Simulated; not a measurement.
**C₄H₁₂S₄Zr: a spread of methods and bases**

Aim: run C₄H₁₂S₄Zr under a spread of inputs, and see what each costs and gives.

Program: an electronic-structure code, Gaussian basis. Level of theory: the settings change from run to run. These are calculated values, not measurements.

### Step 1. The geometry

An earlier PBE0-D4 in a triple-zeta def2 set relaxation fixed the geometry. Zr takes a core potential in def2 sets; no spin-orbit term is included.

21 atoms, charge 0, spin multiplicity 1.

Atoms are counted from 1 here; the program's logs count them from 0.

Bond lengths: C1–S2 1.822 Å, C1–H10 1.090 Å, C1–H11 1.089 Å, C1–H12 1.090 Å, S2–Zr3 2.429 Å, Zr3–S4 2.430 Å, Zr3–S6 2.412 Å, Zr3–S8 2.413 Å, S4–C5 1.822 Å, C5–H13 1.090 Å, C5–H14 1.090 Å, C5–H15 1.089 Å, S6–C7 1.822 Å, C7–H16 1.089 Å, C7–H17 1.091 Å, C7–H18 1.089 Å, S8–C9 1.822 Å, C9–H19 1.092 Å and more. Angles: S2–C1–H10 107.5°, S2–C1–H11 110.1°, S2–C1–H12 111.4°, H10–C1–H11 108.7°, H10–C1–H12 109.1°, H11–C1–H12 109.9°, C1–S2–Zr3 105.7°, S2–Zr3–S4 102.9°, S2–Zr3–S6 115.5°, S2–Zr3–S8 104.3°, S4–Zr3–S6 104.2°, S4–Zr3–S8 115.8°, S6–Zr3–S8 113.9°, Zr3–S4–C5 105.9°, S4–C5–H13 107.5°, S4–C5–H14 111.4°, S4–C5–H15 110.2°, H13–C5–H14 109.1° and more.

### Step 2. PBE0-DH/cc-pVTZ-DK

Options: coordinates scaled by 0.96, a point charge of 1.00 e beside it.

File in.yaml:

```yaml
crystal:
  periodic: [false, false, false]
  atoms:
    - {symbol: C, position_ang: [-0.066326, 2.420092, -0.252046]}
    - {symbol: S, position_ang: [-1.337534, 1.268510, 0.089826]}
    - {symbol: Zr, position_ang: [-0.265693, -0.627404, 0.922116]}
    - {symbol: S, position_ang: [1.480386, -0.943788, -0.591619]}
    - {symbol: C, position_ang: [0.766211, -0.808361, -2.182244]}
    - {symbol: S, position_ang: [0.794869, -0.359931, 2.963495]}
    - {symbol: C, position_ang: [1.489725, 1.231873, 2.755575]}
    - {symbol: S, position_ang: [-1.908157, -2.260292, 0.924378]}
    - {symbol: C, position_ang: [-2.075749, -2.510369, -0.798771]}
    - {symbol: H, position_ang: [-0.413575, 3.058491, -1.004677]}
    - {symbol: H, position_ang: [0.143105, 2.988394, 0.600451]}
    - {symbol: H, position_ang: [0.803633, 1.941124, -0.582681]}
    - {symbol: H, position_ang: [1.521845, -0.511949, -2.842395]}
    - {symbol: H, position_ang: [-0.000728, -0.096200, -2.197159]}
    - {symbol: H, position_ang: [0.395566, -1.736194, -2.491196]}
    - {symbol: H, position_ang: [2.435456, 1.225915, 3.202080]}
    - {symbol: H, position_ang: [1.608463, 1.482748, 1.745573]}
    - {symbol: H, position_ang: [0.884125, 1.942786, 3.225004]}
    - {symbol: H, position_ang: [-1.695319, -1.708833, -1.356261]}
    - {symbol: H, position_ang: [-1.583495, -3.390593, -1.073283]}
    - {symbol: H, position_ang: [-3.096232, -2.596037, -1.010951]}
basis:
  gaussian: {orbitals: cc-pVTZ-DK, point_charges: [{charge: 1.00, position_ang: [6.634, 0.551, 0.395]}]}
hamiltonian: {xc: {name: PBE0-DH}}
output: {forces: true}
```

Command:

```console
> dft run in.yaml --threads 4 --pin off --events-out ev --progress --plain --max-ram 66560MiB --backend cuda --devices 0, --max-vram 37GiB
```

Standard output:

```text
Functional definition: PBE0-DH
  name "PBE0-DH"
  cite "Brémond & Adamo, J. Chem. Phys. 135, 024106 (2011) doi:10.1063/1.3604569"
  cite "Perdew, Burke & Ernzerhof, Phys. Rev. Lett. 77, 3865 (1996) doi:10.1103/PhysRevLett.77.3865"
  parameter a = 1/2
  parameter c = 1/8
  exchange = (1 - a)*pbe_x + a*exact_x
  correlation = (1 - c)*pbe_c + c*(mp2_os + mp2_ss)
2923 factors; integrals over basis functions are off by at most 1.2e-3 eV
mean field evaluation 1: about -145679.3576 eV, gradient 6.0e1 eV
mean field evaluation 2: about -145679.5566 eV, gradient 6.0e1 eV
mean field evaluation 4: about -145687.1656 eV, gradient 1.1e1 eV
mean field evaluation 8: about -145687.4748 eV, gradient 2.9e-1 eV
mean field evaluation 16: about -145687.4798 eV, gradient 2.8e-4 eV
mean field -145687.47982797 eV, -5353.9161331574 hartree, gradient 4.1e-6 eV, S^2 0.000000; 0 other end points of the search recorded, 0 dependent functions left out
38 core orbitals not correlated: weight in the atoms' cores, before any rotation towards them, 1.000 or more for the frozen orbitals, at most 0.000 for the correlated occupied ones
reference -145687.47986627 eV, -5353.9161345647 hartree; 32, 32 occupied and 431, 431 virtual orbitals, 2923 factors
second order -61.00928961 eV of doubles, -0.00000000 eV of singles
the calculation of the forces begins
Total energy: -145695.10602747 eV, -5354.1963908196 hartree
Relativity: scalar
Atom 0 at    -0.066326     2.420092    -0.252046 Å, force    -0.019892     0.050156     0.003562 eV/Å
Atom 1 at    -1.337534     1.268510     0.089826 Å, force    -1.912635     0.037032    -0.157113 eV/Å
Atom 2 at    -0.265693    -0.627404     0.922116 Å, force    -0.582056    -0.327214     0.371015 eV/Å
Atom 3 at     1.480386    -0.943788    -0.591619 Å, force     2.131765    -0.358726     0.484279 eV/Å
Atom 4 at     0.766211    -0.808361    -2.182244 Å, force     0.063668    -0.004821    -0.101832 eV/Å
Atom 5 at     0.794869    -0.359931     2.963495 Å, force     0.124803    -1.410815     1.661688 eV/Å
Atom 6 at     1.489725     1.231873     2.755575 Å, force    -0.044610    -0.034554     0.006922 eV/Å
Atom 7 at    -1.908157    -2.260292     0.924378 Å, force    -0.794887    -0.735988     1.748818 eV/Å
Atom 8 at    -2.075749    -2.510369    -0.798771 Å, force     0.034506    -0.031460     0.004620 eV/Å
Atom 9 at    -0.413575     3.058491    -1.004677 Å, force    -0.429434     1.010878    -1.107187 eV/Å
Atom 10 at     0.143105     2.988394     0.600451 Å, force     0.351929     0.918003     1.217481 eV/Å
Atom 11 at     0.803633     1.941124    -0.582681 Å, force     1.334584    -0.633680    -0.520467 eV/Å
Atom 12 at     1.521845    -0.511949    -2.842395 Å, force     1.019873     0.426418    -1.091239 eV/Å
Atom 13 at    -0.000728    -0.096200    -2.197159 Å, force    -1.133451     1.032945    -0.096041 eV/Å
Atom 14 at     0.395566    -1.736194    -2.491196 Å, force    -0.558366    -1.332630    -0.525600 eV/Å
Atom 15 at     2.435456     1.225915     3.202080 Å, force     1.423923     0.122006     0.715304 eV/Å
Atom 16 at     1.608463     1.482748     1.745573 Å, force     0.163248     0.477300    -1.499906 eV/Å
Atom 17 at     0.884125     1.942786     3.225004 Å, force    -0.808585     1.143327     0.687829 eV/Å
Atom 18 at    -1.695319    -1.708833    -1.356261 Å, force     0.520451     1.161253    -0.903729 eV/Å
Atom 19 at    -1.583495    -3.390593    -1.073283 Å, force     0.683030    -1.318734    -0.483829 eV/Å
Atom 20 at    -3.096232    -2.596037    -1.010951 Å, force    -1.495388    -0.136187    -0.405315 eV/Å
Dipole moment:    -0.314355     0.278731    -0.527964 e Å
```

Wall time 21 s (1 × H100 (card shared with other runs) with 4 threads of AMD EPYC 7R13, shared host); peak host memory 4.3 GiB.

Largest force 2.215 eV/Å, dipole 3.24 D.

### Step 3. B2GP-PLYP/def2-TZVPD

This run has atoms shaken by 0.03 Å, the search for lower states set to off.

File in.yaml:

```yaml
crystal:
  periodic: [false, false, false]
  atoms:
    - {symbol: C, position_ang: [-0.069820, 2.575280, -0.229971]}
    - {symbol: S, position_ang: [-1.359663, 1.302459, 0.074013]}
    - {symbol: Zr, position_ang: [-0.259495, -0.648824, 1.029420]}
    - {symbol: S, position_ang: [1.539082, -1.060856, -0.575655]}
    - {symbol: C, position_ang: [0.775446, -0.830430, -2.274075]}
    - {symbol: S, position_ang: [0.823689, -0.407062, 3.066363]}
    - {symbol: C, position_ang: [1.499090, 1.245364, 2.867662]}
    - {symbol: S, position_ang: [-2.031128, -2.332936, 0.957871]}
    - {symbol: C, position_ang: [-2.162183, -2.574471, -0.873110]}
    - {symbol: H, position_ang: [-0.494467, 3.165764, -1.028520]}
    - {symbol: H, position_ang: [0.097043, 3.136138, 0.641293]}
    - {symbol: H, position_ang: [0.826544, 2.009024, -0.645021]}
    - {symbol: H, position_ang: [1.574946, -0.543437, -2.951352]}
    - {symbol: H, position_ang: [-0.031826, -0.046910, -2.285581]}
    - {symbol: H, position_ang: [0.388177, -1.779412, -2.564010]}
    - {symbol: H, position_ang: [2.585999, 1.304485, 3.335318]}
    - {symbol: H, position_ang: [1.605177, 1.538081, 1.825318]}
    - {symbol: H, position_ang: [0.923448, 2.032693, 3.366914]}
    - {symbol: H, position_ang: [-1.792232, -1.775448, -1.368355]}
    - {symbol: H, position_ang: [-1.653577, -3.509489, -1.140892]}
    - {symbol: H, position_ang: [-3.214605, -2.700206, -1.034291]}
basis:
  gaussian: {orbitals: def2-TZVPD}
hamiltonian: {xc: {name: B2GP-PLYP}}
scf: {lower_state_search: off}
```

The command is unchanged.

Standard output:

```text
Functional definition: B2GP-PLYP
  name "B2GP-PLYP"
  cite "Karton, Tarnopolsky, Lamère, Schatz & Martin, J. Phys. Chem. A 112, 12868 (2008) doi:10.1021/jp801805p"
  cite "Becke, Phys. Rev. A 38, 3098 (1988) doi:10.1103/PhysRevA.38.3098"
  cite "Lee, Yang & Parr, Phys. Rev. B 37, 785 (1988) doi:10.1103/PhysRevB.37.785"
  parameter a = 0.65
  parameter c = 0.36
  exchange = (1 - a)*b88_x + a*exact_x
  correlation = (1 - c)*lyp_c + c*(mp2_os + mp2_ss)
these checks for a lower state are left out or cut short: stability, starts, cluster_reference, orbital_swaps, neighbouring_geometries, increment
3318 factors; integrals over basis functions are off by at most 1.0e-3 eV
mean field evaluation 1: about -48919.6609 eV, gradient 5.2e1 eV
mean field evaluation 2: about -48919.8288 eV, gradient 5.2e1 eV
mean field evaluation 4: about -48925.9793 eV, gradient 1.4e1 eV
mean field evaluation 8: about -48926.5434 eV, gradient 1.2e0 eV
mean field evaluation 16: about -48926.5473 eV, gradient 1.3e-3 eV
mean field -48926.54728549 eV, -1798.0174491370 hartree, gradient 6.8e-6 eV, S^2 0.000000; 0 other end points of the search recorded, 0 dependent functions left out
24 core orbitals not correlated: weight in the atoms' cores, before any rotation towards them, 1.000 or more for the frozen orbitals, at most 0.000 for the correlated occupied ones
reference -48926.54748968 eV, -1798.0174566409 hartree; 32, 32 occupied and 424, 424 virtual orbitals, 3318 factors
second order -54.64859202 eV of doubles, -0.00000000 eV of singles
Total energy: -48946.22098281 eV, -1798.7404441782 hartree
Checks for a lower state left out: stability, starts, cluster_reference, orbital_swaps, neighbouring_geometries, increment
```

It took 11 s on 1 × H100 (card shared with other runs) with 4 threads of AMD EPYC 7R13, shared host; peak host memory 3.2 GiB.

### Step 4. BLYP/def2-mTZVP

Options: atoms shaken by 0.03 Å, high accuracy.

File in.yaml:

```yaml
crystal:
  periodic: [false, false, false]
  atoms:
    - {symbol: C, position_ang: [-0.044743, 2.542551, -0.309524]}
    - {symbol: S, position_ang: [-1.447449, 1.338051, 0.075102]}
    - {symbol: Zr, position_ang: [-0.251394, -0.632729, 1.007006]}
    - {symbol: S, position_ang: [1.553252, -1.029039, -0.607361]}
    - {symbol: C, position_ang: [0.752270, -0.821182, -2.319564]}
    - {symbol: S, position_ang: [0.846726, -0.377495, 3.071272]}
    - {symbol: C, position_ang: [1.559466, 1.291989, 2.845316]}
    - {symbol: S, position_ang: [-2.007917, -2.338279, 0.969854]}
    - {symbol: C, position_ang: [-2.054688, -2.662029, -0.807467]}
    - {symbol: H, position_ang: [-0.378903, 3.200433, -1.019124]}
    - {symbol: H, position_ang: [0.196577, 3.097713, 0.560242]}
    - {symbol: H, position_ang: [0.847801, 1.988345, -0.582873]}
    - {symbol: H, position_ang: [1.603076, -0.519071, -2.945444]}
    - {symbol: H, position_ang: [0.023682, -0.090516, -2.254334]}
    - {symbol: H, position_ang: [0.459546, -1.782849, -2.619428]}
    - {symbol: H, position_ang: [2.518685, 1.290926, 3.328993]}
    - {symbol: H, position_ang: [1.687467, 1.561165, 1.818273]}
    - {symbol: H, position_ang: [0.984124, 2.033344, 3.370376]}
    - {symbol: H, position_ang: [-1.798297, -1.787094, -1.365726]}
    - {symbol: H, position_ang: [-1.667888, -3.511403, -1.159115]}
    - {symbol: H, position_ang: [-3.259925, -2.716093, -0.992123]}
basis:
  gaussian: {orbitals: def2-mTZVP}
hamiltonian: {xc: {name: BLYP}}
accuracy: high
```

Command:

```console
> dft run in.yaml --threads 4 --pin off --events-out ev --progress --plain --max-ram 66560MiB --backend cpu
```

Standard output:

```text
Functional definition: BLYP
  name "BLYP"
  cite "Becke, Phys. Rev. A 38, 3098 (1988) doi:10.1103/PhysRevA.38.3098"
  cite "Lee, Yang & Parr, Phys. Rev. B 37, 785 (1988) doi:10.1103/PhysRevB.37.785"
  parameter beta = 0.0042
  parameter a = 0.04918
  parameter b = 0.132
  parameter c = 0.2533
  parameter d = 0.349
  exchange = b88_x(beta = beta)
  correlation = lyp_c(a = a, b = b, c = c, d = d)
4971 factors; integrals over basis functions are off by at most 6.7e-8 eV
mean field evaluation 1: about -48938.6373 eV, gradient 1.1e2 eV
mean field evaluation 2: about -48873.1853 eV, gradient 1.8e2 eV
mean field evaluation 4: about -48957.7060 eV, gradient 6.3e1 eV
mean field evaluation 8: about -48967.7506 eV, gradient 6.3e-1 eV
mean field evaluation 16: about -48967.7220 eV, gradient 5.1e-3 eV
mean field -48967.72202498 eV, -1799.5305929040 hartree, gradient 7.2e-8 eV, S^2 0.000000; 0 other end points of the search recorded, 0 dependent functions left out
reference -48967.72211076 eV, -1799.5305960564 hartree; 56, 56 occupied and 177, 177 virtual orbitals, 4971 factors
Total energy: -48967.72211076 eV, -1799.5305960564 hartree
```

It took 16 s on 4 threads of AMD EPYC 7R13, shared host; peak memory 1.7 GiB.

### Step 5. r2SCANh/def2-TZVP

Options: D3(BJ) with three-body dispersion.

File in.yaml:

```yaml
crystal:
  periodic: [false, false, false]
  atoms:
    - {symbol: C, position_ang: [-0.069089, 2.520930, -0.262548]}
    - {symbol: S, position_ang: [-1.393264, 1.321365, 0.093568]}
    - {symbol: Zr, position_ang: [-0.276764, -0.653545, 0.960538]}
    - {symbol: S, position_ang: [1.542069, -0.983112, -0.616270]}
    - {symbol: C, position_ang: [0.798137, -0.842043, -2.273171]}
    - {symbol: S, position_ang: [0.827988, -0.374928, 3.086974]}
    - {symbol: C, position_ang: [1.551797, 1.283201, 2.870391]}
    - {symbol: S, position_ang: [-1.987663, -2.354471, 0.962893]}
    - {symbol: C, position_ang: [-2.162239, -2.614968, -0.832053]}
    - {symbol: H, position_ang: [-0.430807, 3.185929, -1.046539]}
    - {symbol: H, position_ang: [0.149068, 3.112911, 0.625470]}
    - {symbol: H, position_ang: [0.837117, 2.022004, -0.606959]}
    - {symbol: H, position_ang: [1.585255, -0.533280, -2.960828]}
    - {symbol: H, position_ang: [-0.000758, -0.100208, -2.288707]}
    - {symbol: H, position_ang: [0.412048, -1.808535, -2.594995]}
    - {symbol: H, position_ang: [2.536934, 1.276995, 3.335500]}
    - {symbol: H, position_ang: [1.675482, 1.544529, 1.818305]}
    - {symbol: H, position_ang: [0.920963, 2.023735, 3.359380]}
    - {symbol: H, position_ang: [-1.765957, -1.780034, -1.412772]}
    - {symbol: H, position_ang: [-1.649474, -3.531868, -1.118003]}
    - {symbol: H, position_ang: [-3.225241, -2.704205, -1.053074]}
basis:
  gaussian: {orbitals: def2-TZVP}
hamiltonian: {xc: {name: r2SCANh}, dispersion: d3bjatm}
```

Command:

```console
> dft run in.yaml --threads 4 --pin off --events-out ev --progress --plain --max-ram 66560MiB --backend cuda --devices 0, --max-vram 37GiB
```

Standard output:

```text
Functional definition: r2SCANh
  name "r2SCANh"
  cite "Bursch, Neugebauer, Ehlert & Grimme, J. Chem. Phys. 156, 134105 (2022) doi:10.1063/5.0086040"
  cite "Furness, Kaplan, Ning, Perdew & Sun, J. Phys. Chem. Lett. 11, 8208 (2020) doi:10.1021/acs.jpclett.0c02405"
  cite "Furness, Kaplan, Ning, Perdew & Sun, J. Phys. Chem. Lett. 11, 9248 (2020) doi:10.1021/acs.jpclett.0c03077"
  parent r2scan
  parameter a = 0.1
  parameter k0 = 0.174
  parameter k1 = 0.065
  parameter a1 = 4.9479
  exchange = (1 - a)*r2scan_x(k0 = k0, k1 = k1, a1 = a1) + a*exact_x
  correlation = r2scan_c
2613 factors; their error is unknown
mean field evaluation 1: about -48952.0267 eV, gradient 8.4e1 eV
mean field evaluation 2: about -48932.8342 eV, gradient 1.2e2 eV
mean field evaluation 4: about -48967.4965 eV, gradient 1.7e1 eV
mean field evaluation 8: about -48968.3191 eV, gradient 4.0e-1 eV
mean field evaluation 16: about -48968.3120 eV, gradient 3.1e-3 eV
mean field -48968.31202437 eV, -1799.5522749815 hartree, gradient 9.2e-6 eV, S^2 0.000000; 0 other end points of the search recorded, 0 dependent functions left out
reference -48968.31204361 eV, -1799.5522756887 hartree; 56, 56 occupied and 328, 328 virtual orbitals, 2613 factors
Total energy: -48968.59268961 eV, -1799.5625892388 hartree
```

It took 12 s on 1 × H100 (card shared with other runs) with 4 threads of AMD EPYC 7R13, shared host.

### Step 6. PBE0-DH/def2-mTZVPP

Set apart from the defaults: charge -1, multiplicity 2.

in.yaml, as its differences from that of step 5:

```diff
@@ -25,3 +25,5 @@
 basis:
-  gaussian: {orbitals: def2-TZVP}
-hamiltonian: {xc: {name: r2SCANh}, dispersion: d3bjatm}
+  gaussian: {orbitals: def2-mTZVPP}
+total_charge: -1
+magnetization: {spin_polarized: true, initial_magnetization: 1}
+hamiltonian: {xc: {name: PBE0-DH}}
```

Same command.

Standard output:

```text
Functional definition: PBE0-DH
  name "PBE0-DH"
  cite "Brémond & Adamo, J. Chem. Phys. 135, 024106 (2011) doi:10.1063/1.3604569"
  cite "Perdew, Burke & Ernzerhof, Phys. Rev. Lett. 77, 3865 (1996) doi:10.1103/PhysRevLett.77.3865"
  parameter a = 1/2
  parameter c = 1/8
  exchange = (1 - a)*pbe_x + a*exact_x
  correlation = (1 - c)*pbe_c + c*(mp2_os + mp2_ss)
2642 factors; integrals over basis functions are off by at most 1.3e-3 eV
mean field evaluation 1: about -48938.9247 eV, gradient 2.8e1 eV
mean field evaluation 2: about -48938.9214 eV, gradient 2.8e1 eV
mean field evaluation 4: about -48942.7856 eV, gradient 7.5e0 eV
mean field evaluation 8: about -48943.1884 eV, gradient 3.0e-1 eV
mean field evaluation 16: about -48943.1953 eV, gradient 3.0e-2 eV
mean field evaluation 32: about -48943.1959 eV, gradient 4.5e-5 eV
mean field -48943.19591538 eV, -1798.6292750004 hartree, gradient 4.9e-6 eV, S^2 0.755336; 6 other end points of the search recorded, 0 dependent functions left out
24 core orbitals not correlated: weight in the atoms' cores, before any rotation towards them, 1.000 or more for the frozen orbitals, at most 0.000 for the correlated occupied ones
reference -48943.19595141 eV, -1798.6292763245 hartree; 33, 32 occupied and 220, 221 virtual orbitals, 2642 factors
second order -50.15644100 eV of doubles, -0.00000000 eV of singles
Total energy: -48949.46550653 eV, -1798.8596782257 hartree
```

Run time: 16 s. Hardware: 1 × H100 (card shared with other runs) with 4 threads of AMD EPYC 7R13, shared host; peak host memory 1.5 GiB.

⟨S²⟩ 0.755.

[end of part 1 of 2]
